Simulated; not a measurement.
**CH5AlGaNO: a spread of methods and bases**

Aim: run CH5AlGaNO under a spread of inputs, and see what each costs and gives.

Method: the settings change from run to run; program: unnamed code, Gaussian basis.

## 1. The relaxed structure

The geometry comes from an earlier relaxation with PBE0-D4 in a triple-zeta def2 set; it is a stationary point, not always the lowest conformer.

SMILES `[NH2][Ga]1[CH2][Al]1[OH]`, 10 atoms, charge 0, spin multiplicity 1.

Atoms are counted from 1 here; the program's logs count them from 0.

Bond lengths: N1–Ga2 1.812 Å, N1–H6 1.007 Å, N1–H7 1.006 Å, Ga2–C3 2.072 Å, Ga2–Al4 2.395 Å, C3–Al4 1.919 Å, C3–H8 1.110 Å, C3–H9 1.091 Å, Al4–O5 1.692 Å, O5–H10 0.956 Å. Angles: Ga2–N1–H6 123.3°, Ga2–N1–H7 124.3°, H6–N1–H7 112.2°, N1–Ga2–C3 128.6°, N1–Ga2–Al4 172.3°, C3–Ga2–Al4 50.2°, Ga2–C3–Al4 73.6°, Ga2–C3–H8 95.6°, Ga2–C3–H9 132.3°, Al4–C3–H8 103.2°, Al4–C3–H9 134.7°, H8–C3–H9 108.6°, Ga2–Al4–C3 56.1°, Ga2–Al4–O5 156.7°, C3–Al4–O5 140.0°, Al4–O5–H10 124.3°.

## 2. r2SCAN/cc-pVTZ

Set apart from the defaults: D4 dispersion.

in.yaml

```yaml
crystal:
  periodic: [false, false, false]
  atoms:
    - {symbol: N, position_ang: [-2.614957, 0.178436, -0.099925]}
    - {symbol: Ga, position_ang: [-0.825766, 0.050405, -0.359507]}
    - {symbol: C, position_ang: [0.626967, -0.608059, 0.962568]}
    - {symbol: Al, position_ang: [1.560667, 0.151446, -0.531575]}
    - {symbol: O, position_ang: [3.063662, 0.829353, -0.912873]}
    - {symbol: H, position_ang: [-3.067654, -0.074347, 0.763550]}
    - {symbol: H, position_ang: [-3.275167, 0.423987, -0.817743]}
    - {symbol: H, position_ang: [0.543546, -1.681147, 0.690501]}
    - {symbol: H, position_ang: [0.722351, -0.529991, 2.047074]}
    - {symbol: H, position_ang: [3.266361, 1.259918, -1.742069]}
basis:
  gaussian: {orbitals: cc-pVTZ}
hamiltonian: {xc: {name: r2SCAN}, dispersion: d4}
output: {forces: true}
```

Command:

```bash
$ dft run in.yaml --threads 4 --pin off --events-out ev --progress --plain --max-ram 10444MiB
```

Log (excerpt; [...] marks lines left out):

```text
Functional definition: r2SCAN
  name "r2SCAN"
  cite "Furness, Kaplan, Ning, Perdew & Sun, J. Phys. Chem. Lett. 11, 8208 (2020) doi:10.1021/acs.jpclett.0c02405"
  cite "Furness, Kaplan, Ning, Perdew & Sun, J. Phys. Chem. Lett. 11, 9248 (2020) doi:10.1021/acs.jpclett.0c03077"
  parent r2scan
[...]
1442 factors; their error is unknown
[...]
mean field -63631.02475237 eV, -2338.3970289920 hartree, gradient 4.5e-6 eV, S^2 0.000000; 0 other end points of the search recorded, 0 dependent functions left out
[...]
reference -63631.02476813 eV, -2338.3970295710 hartree; 35, 35 occupied and 202, 202 virtual orbitals, 1442 factors
Total energy: -63631.07320929 eV, -2338.3988097509 hartree
Atom 0 at    -2.614957     0.178436    -0.099925 Å, force     0.110012    -0.008981     0.034011 eV/Å
Atom 1 at    -0.825766     0.050405    -0.359507 Å, force    -0.023385    -0.000399    -0.092457 eV/Å
Atom 2 at     0.626967    -0.608059     0.962568 Å, force    -0.037878    -0.012796     0.088710 eV/Å
Atom 3 at     1.560667     0.151446    -0.531575 Å, force    -0.209646    -0.072936    -0.014250 eV/Å
Atom 4 at     3.063662     0.829353    -0.912873 Å, force     0.225800     0.085426     0.013909 eV/Å
Atom 5 at    -3.067654    -0.074347     0.763550 Å, force    -0.045183    -0.000503     0.022342 eV/Å
Atom 6 at    -3.275167     0.423987    -0.817743 Å, force    -0.029422     0.002356    -0.010957 eV/Å
Atom 7 at     0.543546    -1.681147     0.690501 Å, force    -0.022200     0.010051     0.025191 eV/Å
Atom 8 at     0.722351    -0.529991     2.047074 Å, force     0.012413    -0.034381    -0.001858 eV/Å
Atom 9 at     3.266361     1.259918    -1.742069 Å, force     0.019488     0.032162    -0.064641 eV/Å
Dipole moment:    -0.239279     0.053375    -0.165040 e Å
```

Run time: 2.5 s. Hardware: 4 threads of Intel Xeon 6975P-C, shared host; peak memory 0.35 GiB.

Largest force 0.242 eV/Å, dipole 1.42 D.

## 3. r2SCANh/cc-pVTZ-DK

Set apart from the defaults: atoms shaken by 0.03 Å.

in.yaml

```yaml
crystal:
  periodic: [false, false, false]
  atoms:
    - {symbol: N, position_ang: [-2.646120, 0.170178, -0.094237]}
    - {symbol: Ga, position_ang: [-0.786739, 0.047971, -0.334165]}
    - {symbol: C, position_ang: [0.631516, -0.630127, 0.956733]}
    - {symbol: Al, position_ang: [1.560316, 0.146210, -0.494910]}
    - {symbol: O, position_ang: [3.072844, 0.862485, -0.985654]}
    - {symbol: H, position_ang: [-3.038811, -0.037679, 0.767651]}
    - {symbol: H, position_ang: [-3.287821, 0.431434, -0.798989]}
    - {symbol: H, position_ang: [0.531558, -1.687764, 0.667923]}
    - {symbol: H, position_ang: [0.744840, -0.494379, 2.048784]}
    - {symbol: H, position_ang: [3.303940, 1.285419, -1.705067]}
basis:
  gaussian: {orbitals: cc-pVTZ-DK}
hamiltonian: {xc: {name: r2SCANh}}
output: {forces: true}
```

Launched as before.

Log (excerpt; [...] marks lines left out):

```text
Functional definition: r2SCANh
  name "r2SCANh"
  cite "Bursch, Neugebauer, Ehlert & Grimme, J. Chem. Phys. 156, 134105 (2022) doi:10.1063/5.0086040"
  cite "Furness, Kaplan, Ning, Perdew & Sun, J. Phys. Chem. Lett. 11, 8208 (2020) doi:10.1021/acs.jpclett.0c02405"
  cite "Furness, Kaplan, Ning, Perdew & Sun, J. Phys. Chem. Lett. 11, 9248 (2020) doi:10.1021/acs.jpclett.0c03077"
  parent r2scan
[...]
1457 factors; their error is unknown
[...]
mean field -64160.77099435 eV, -2357.8648443097 hartree, gradient 2.9e-5 eV, S^2 0.000000; 0 other end points of the search recorded, 0 dependent functions left out
[...]
reference -64160.77100890 eV, -2357.8648448443 hartree; 35, 35 occupied and 202, 202 virtual orbitals, 1457 factors
Total energy: -64160.77100890 eV, -2357.8648448443 hartree
Relativity: scalar
Atom 0 at    -2.646120     0.170178    -0.094237 Å, force     2.904322     0.033825    -1.075791 eV/Å
Atom 1 at    -0.786739     0.047971    -0.334165 Å, force    -1.868086     0.265551    -0.318438 eV/Å
Atom 2 at     0.631516    -0.630127     0.956733 Å, force     0.117889     0.289385     1.142159 eV/Å
Atom 3 at     1.560316     0.146210    -0.494910 Å, force     1.478681     0.810307    -1.114734 eV/Å
Atom 4 at     3.072844     0.862485    -0.985654 Å, force    -2.751393    -3.782096     6.063678 eV/Å
Atom 5 at    -3.038811    -0.037679     0.767651 Å, force    -0.924476    -0.362562     1.529015 eV/Å
Atom 6 at    -3.287821     0.431434    -0.798989 Å, force    -0.470399     0.178296    -0.454170 eV/Å
Atom 7 at     0.531558    -1.687764     0.667923 Å, force     0.016355    -0.196132     0.192588 eV/Å
Atom 8 at     0.744840    -0.494379     2.048784 Å, force    -0.086002    -0.385648    -0.503946 eV/Å
Atom 9 at     3.303940     1.285419    -1.705067 Å, force     1.583109     3.149074    -5.460361 eV/Å
Dipole moment:    -0.156717     0.041090    -0.075651 e Å
```

Run time: 3.8 s. Hardware: 4 threads of Intel Xeon 6975P-C, shared host; peak memory 0.75 GiB.

Largest force 7.658 eV/Å, dipole 0.86 D.

## 4. HSE06/aug-pcseg-2

Set apart from the defaults: density fitting with cc-pVTZ-jkfit.

in.yaml

```yaml
crystal:
  periodic: [false, false, false]
  atoms:
    - {symbol: N, position_ang: [-2.614957, 0.178436, -0.099925]}
    - {symbol: Ga, position_ang: [-0.825766, 0.050405, -0.359507]}
    - {symbol: C, position_ang: [0.626967, -0.608059, 0.962568]}
    - {symbol: Al, position_ang: [1.560667, 0.151446, -0.531575]}
    - {symbol: O, position_ang: [3.063662, 0.829353, -0.912873]}
    - {symbol: H, position_ang: [-3.067654, -0.074347, 0.763550]}
    - {symbol: H, position_ang: [-3.275167, 0.423987, -0.817743]}
    - {symbol: H, position_ang: [0.543546, -1.681147, 0.690501]}
    - {symbol: H, position_ang: [0.722351, -0.529991, 2.047074]}
    - {symbol: H, position_ang: [3.266361, 1.259918, -1.742069]}
basis:
  gaussian: {orbitals: aug-pcseg-2, fitting: {mean_field: cc-pVTZ-jkfit}}
hamiltonian: {xc: {name: HSE06}}
```

The command is unchanged.

Log (excerpt; [...] marks lines left out):

```text
Functional definition: HSE06
  name "HSE06"
  cite "Heyd, Scuseria & Ernzerhof, J. Chem. Phys. 118, 8207 (2003) doi:10.1063/1.1564060"
  cite "Krukau, Vydrov, Izmaylov & Scuseria, J. Chem. Phys. 125, 224106 (2006) doi:10.1063/1.2404663"
  cite "Heyd & Scuseria, J. Chem. Phys. 120, 7274 (2004) doi:10.1063/1.1668634"
  cite "Ernzerhof & Perdew, J. Chem. Phys. 109, 3313 (1998) doi:10.1063/1.476928"
  cite "Perdew, Burke & Ernzerhof, Phys. Rev. Lett. 77, 3865 (1996) doi:10.1103/PhysRevLett.77.3865"
  parent pbe
[...]
  # The whole range is PBE's own exchange, as in plane waves. The composition of these papers is wPBEh.
[...]
715 factors; integrals over basis functions are off by at most 8.0e-1 eV
715 factors; integrals over basis functions are off by at most 1.4e-4 eV
[...]
mean field -63619.13679664 eV, -2337.9601546769 hartree, gradient 3.2e-5 eV, S^2 0.000000; 0 other end points of the search recorded, 0 dependent functions left out
reference -63619.13688114 eV, -2337.9601577822 hartree; 35, 35 occupied and 327, 327 virtual orbitals, 715 factors
Total energy: -63619.13688114 eV, -2337.9601577822 hartree
```

Run time: 4.5 s. Hardware: 4 threads of Intel Xeon 6975P-C, shared host; peak memory 1.4 GiB.

## 5. r2SCANh/aug-cc-pVTZ

Set apart from the defaults: unrestricted orbitals, D3(BJ) dispersion, the search for lower states set to light.

Changes to in.yaml since step 4:

```diff
@@ -14,3 +14,6 @@
 basis:
-  gaussian: {orbitals: aug-pcseg-2, fitting: {mean_field: cc-pVTZ-jkfit}}
-hamiltonian: {xc: {name: HSE06}}
+  gaussian: {orbitals: aug-cc-pVTZ}
+magnetization: {spin_polarized: true, initial_magnetization: 0}
+hamiltonian: {xc: {name: r2SCANh}, dispersion: d3bj}
+scf: {lower_state_search: light}
+output: {forces: true}
```

Same command.

Log (excerpt; [...] marks lines left out):

```text
Warning: the engine holds no damping parameters fitted to this dispersion correction and functional, so the run takes those fitted to r2scanh beside the three-body term, which d3bj leaves out (hamiltonian.dispersion, under Limitations)
Functional definition: r2SCANh
  name "r2SCANh"
  cite "Bursch, Neugebauer, Ehlert & Grimme, J. Chem. Phys. 156, 134105 (2022) doi:10.1063/5.0086040"
  cite "Furness, Kaplan, Ning, Perdew & Sun, J. Phys. Chem. Lett. 11, 8208 (2020) doi:10.1021/acs.jpclett.0c02405"
  cite "Furness, Kaplan, Ning, Perdew & Sun, J. Phys. Chem. Lett. 11, 9248 (2020) doi:10.1021/acs.jpclett.0c03077"
  parent r2scan
[...]
1751 factors; their error is unknown
[...]
mean field -63630.53340863 eV, -2338.3789724425 hartree, gradient 2.9e-5 eV, S^2 0.000000; 1 other end points of the search recorded, 0 dependent functions left out
[...]
reference -63630.53343992 eV, -2338.3789735925 hartree; 35, 35 occupied and 327, 327 virtual orbitals, 1751 factors
Total energy: -63630.58945181 eV, -2338.3810319914 hartree
Atom 0 at    -2.614957     0.178436    -0.099925 Å, force     0.054690    -0.012414     0.024114 eV/Å
Atom 1 at    -0.825766     0.050405    -0.359507 Å, force    -0.045879    -0.010253    -0.014418 eV/Å
Atom 2 at     0.626967    -0.608059     0.962568 Å, force    -0.037119    -0.028051     0.052488 eV/Å
Atom 3 at     1.560667     0.151446    -0.531575 Å, force    -0.136301    -0.059876     0.022538 eV/Å
Atom 4 at     3.063662     0.829353    -0.912873 Å, force     0.136916     0.104682    -0.113872 eV/Å
Atom 5 at    -3.067654    -0.074347     0.763550 Å, force     0.009104     0.020901    -0.068770 eV/Å
Atom 6 at    -3.275167     0.423987    -0.817743 Å, force     0.036536    -0.023149     0.063555 eV/Å
Atom 7 at     0.543546    -1.681147     0.690501 Å, force    -0.018476     0.070365     0.029093 eV/Å
Atom 8 at     0.722351    -0.529991     2.047074 Å, force    -0.000121    -0.028423    -0.071461 eV/Å
Atom 9 at     3.266361     1.259918    -1.742069 Å, force     0.000647    -0.033781     0.076733 eV/Å
Dipole moment:    -0.227236     0.042000    -0.178474 e Å
```

Wall time 16 s (4 threads of Intel Xeon 6975P-C, shared host); peak memory 1.9 GiB.

Largest force 0.207 eV/Å, dipole 1.40 D, ⟨S²⟩ 0.000.

## 6. SVWN5/def2-mTZVPP

Set apart from the defaults: density fitting with def2-universal-jkfit.

Changes to in.yaml since step 5:

```diff
@@ -14,6 +14,4 @@
 basis:
-  gaussian: {orbitals: aug-cc-pVTZ}
-magnetization: {spin_polarized: true, initial_magnetization: 0}
-hamiltonian: {xc: {name: r2SCANh}, dispersion: d3bj}
-scf: {lower_state_search: light}
+  gaussian: {orbitals: def2-mTZVPP, fitting: {mean_field: def2-universal-jkfit}}
+hamiltonian: {xc: {name: SVWN5}}
 output: {forces: true}
```

Same command.

Log (excerpt; [...] marks lines left out):

```text
Functional definition: SVWN5
  name "SVWN5"
  cite "Dirac, Proc. Camb. Phil. Soc. 26, 376 (1930) doi:10.1017/S0305004100016108"
  cite "Slater, Phys. Rev. 81, 385 (1951) doi:10.1103/PhysRev.81.385"
  cite "Vosko, Wilk & Nusair, Can. J. Phys. 58, 1200 (1980) doi:10.1139/p80-159"
[...]
713 factors; integrals over basis functions are off by at most 8.8e-1 eV
[...]
mean field -63485.90318640 eV, -2333.0639098093 hartree, gradient 5.9e-5 eV, S^2 0.000000; 0 other end points of the search recorded, 0 dependent functions left out
[...]
reference -63485.90322540 eV, -2333.0639112429 hartree; 35, 35 occupied and 115, 115 virtual orbitals, 713 factors
Total energy: -63485.90322540 eV, -2333.0639112429 hartree
Atom 0 at    -2.614957     0.178436    -0.099925 Å, force     0.672250    -0.021390    -0.016893 eV/Å
Atom 1 at    -0.825766     0.050405    -0.359507 Å, force     0.023916    -0.000454     0.007938 eV/Å
Atom 2 at     0.626967    -0.608059     0.962568 Å, force    -0.098084     0.236648    -0.324870 eV/Å
Atom 3 at     1.560667     0.151446    -0.531575 Å, force    -0.252619    -0.096990     0.029698 eV/Å
Atom 4 at     3.063662     0.829353    -0.912873 Å, force    -0.011996    -0.244801     0.620725 eV/Å
Atom 5 at    -3.067654    -0.074347     0.763550 Å, force    -0.203831    -0.131187     0.466719 eV/Å
Atom 6 at    -3.275167     0.423987    -0.817743 Å, force    -0.305397     0.135169    -0.414831 eV/Å
Atom 7 at     0.543546    -1.681147     0.690501 Å, force    -0.017244    -0.250732    -0.066006 eV/Å
Atom 8 at     0.722351    -0.529991     2.047074 Å, force     0.033457     0.045988     0.329090 eV/Å
Atom 9 at     3.266361     1.259918    -1.742069 Å, force     0.159548     0.327750    -0.631570 eV/Å
Dipole moment:    -0.267653     0.034884    -0.152191 e Å
```

Wall time 0.5 s (4 threads of Intel Xeon 6975P-C, shared host).

Largest force 0.729 eV/Å, dipole 1.49 D.

[end of part 1 of 2]
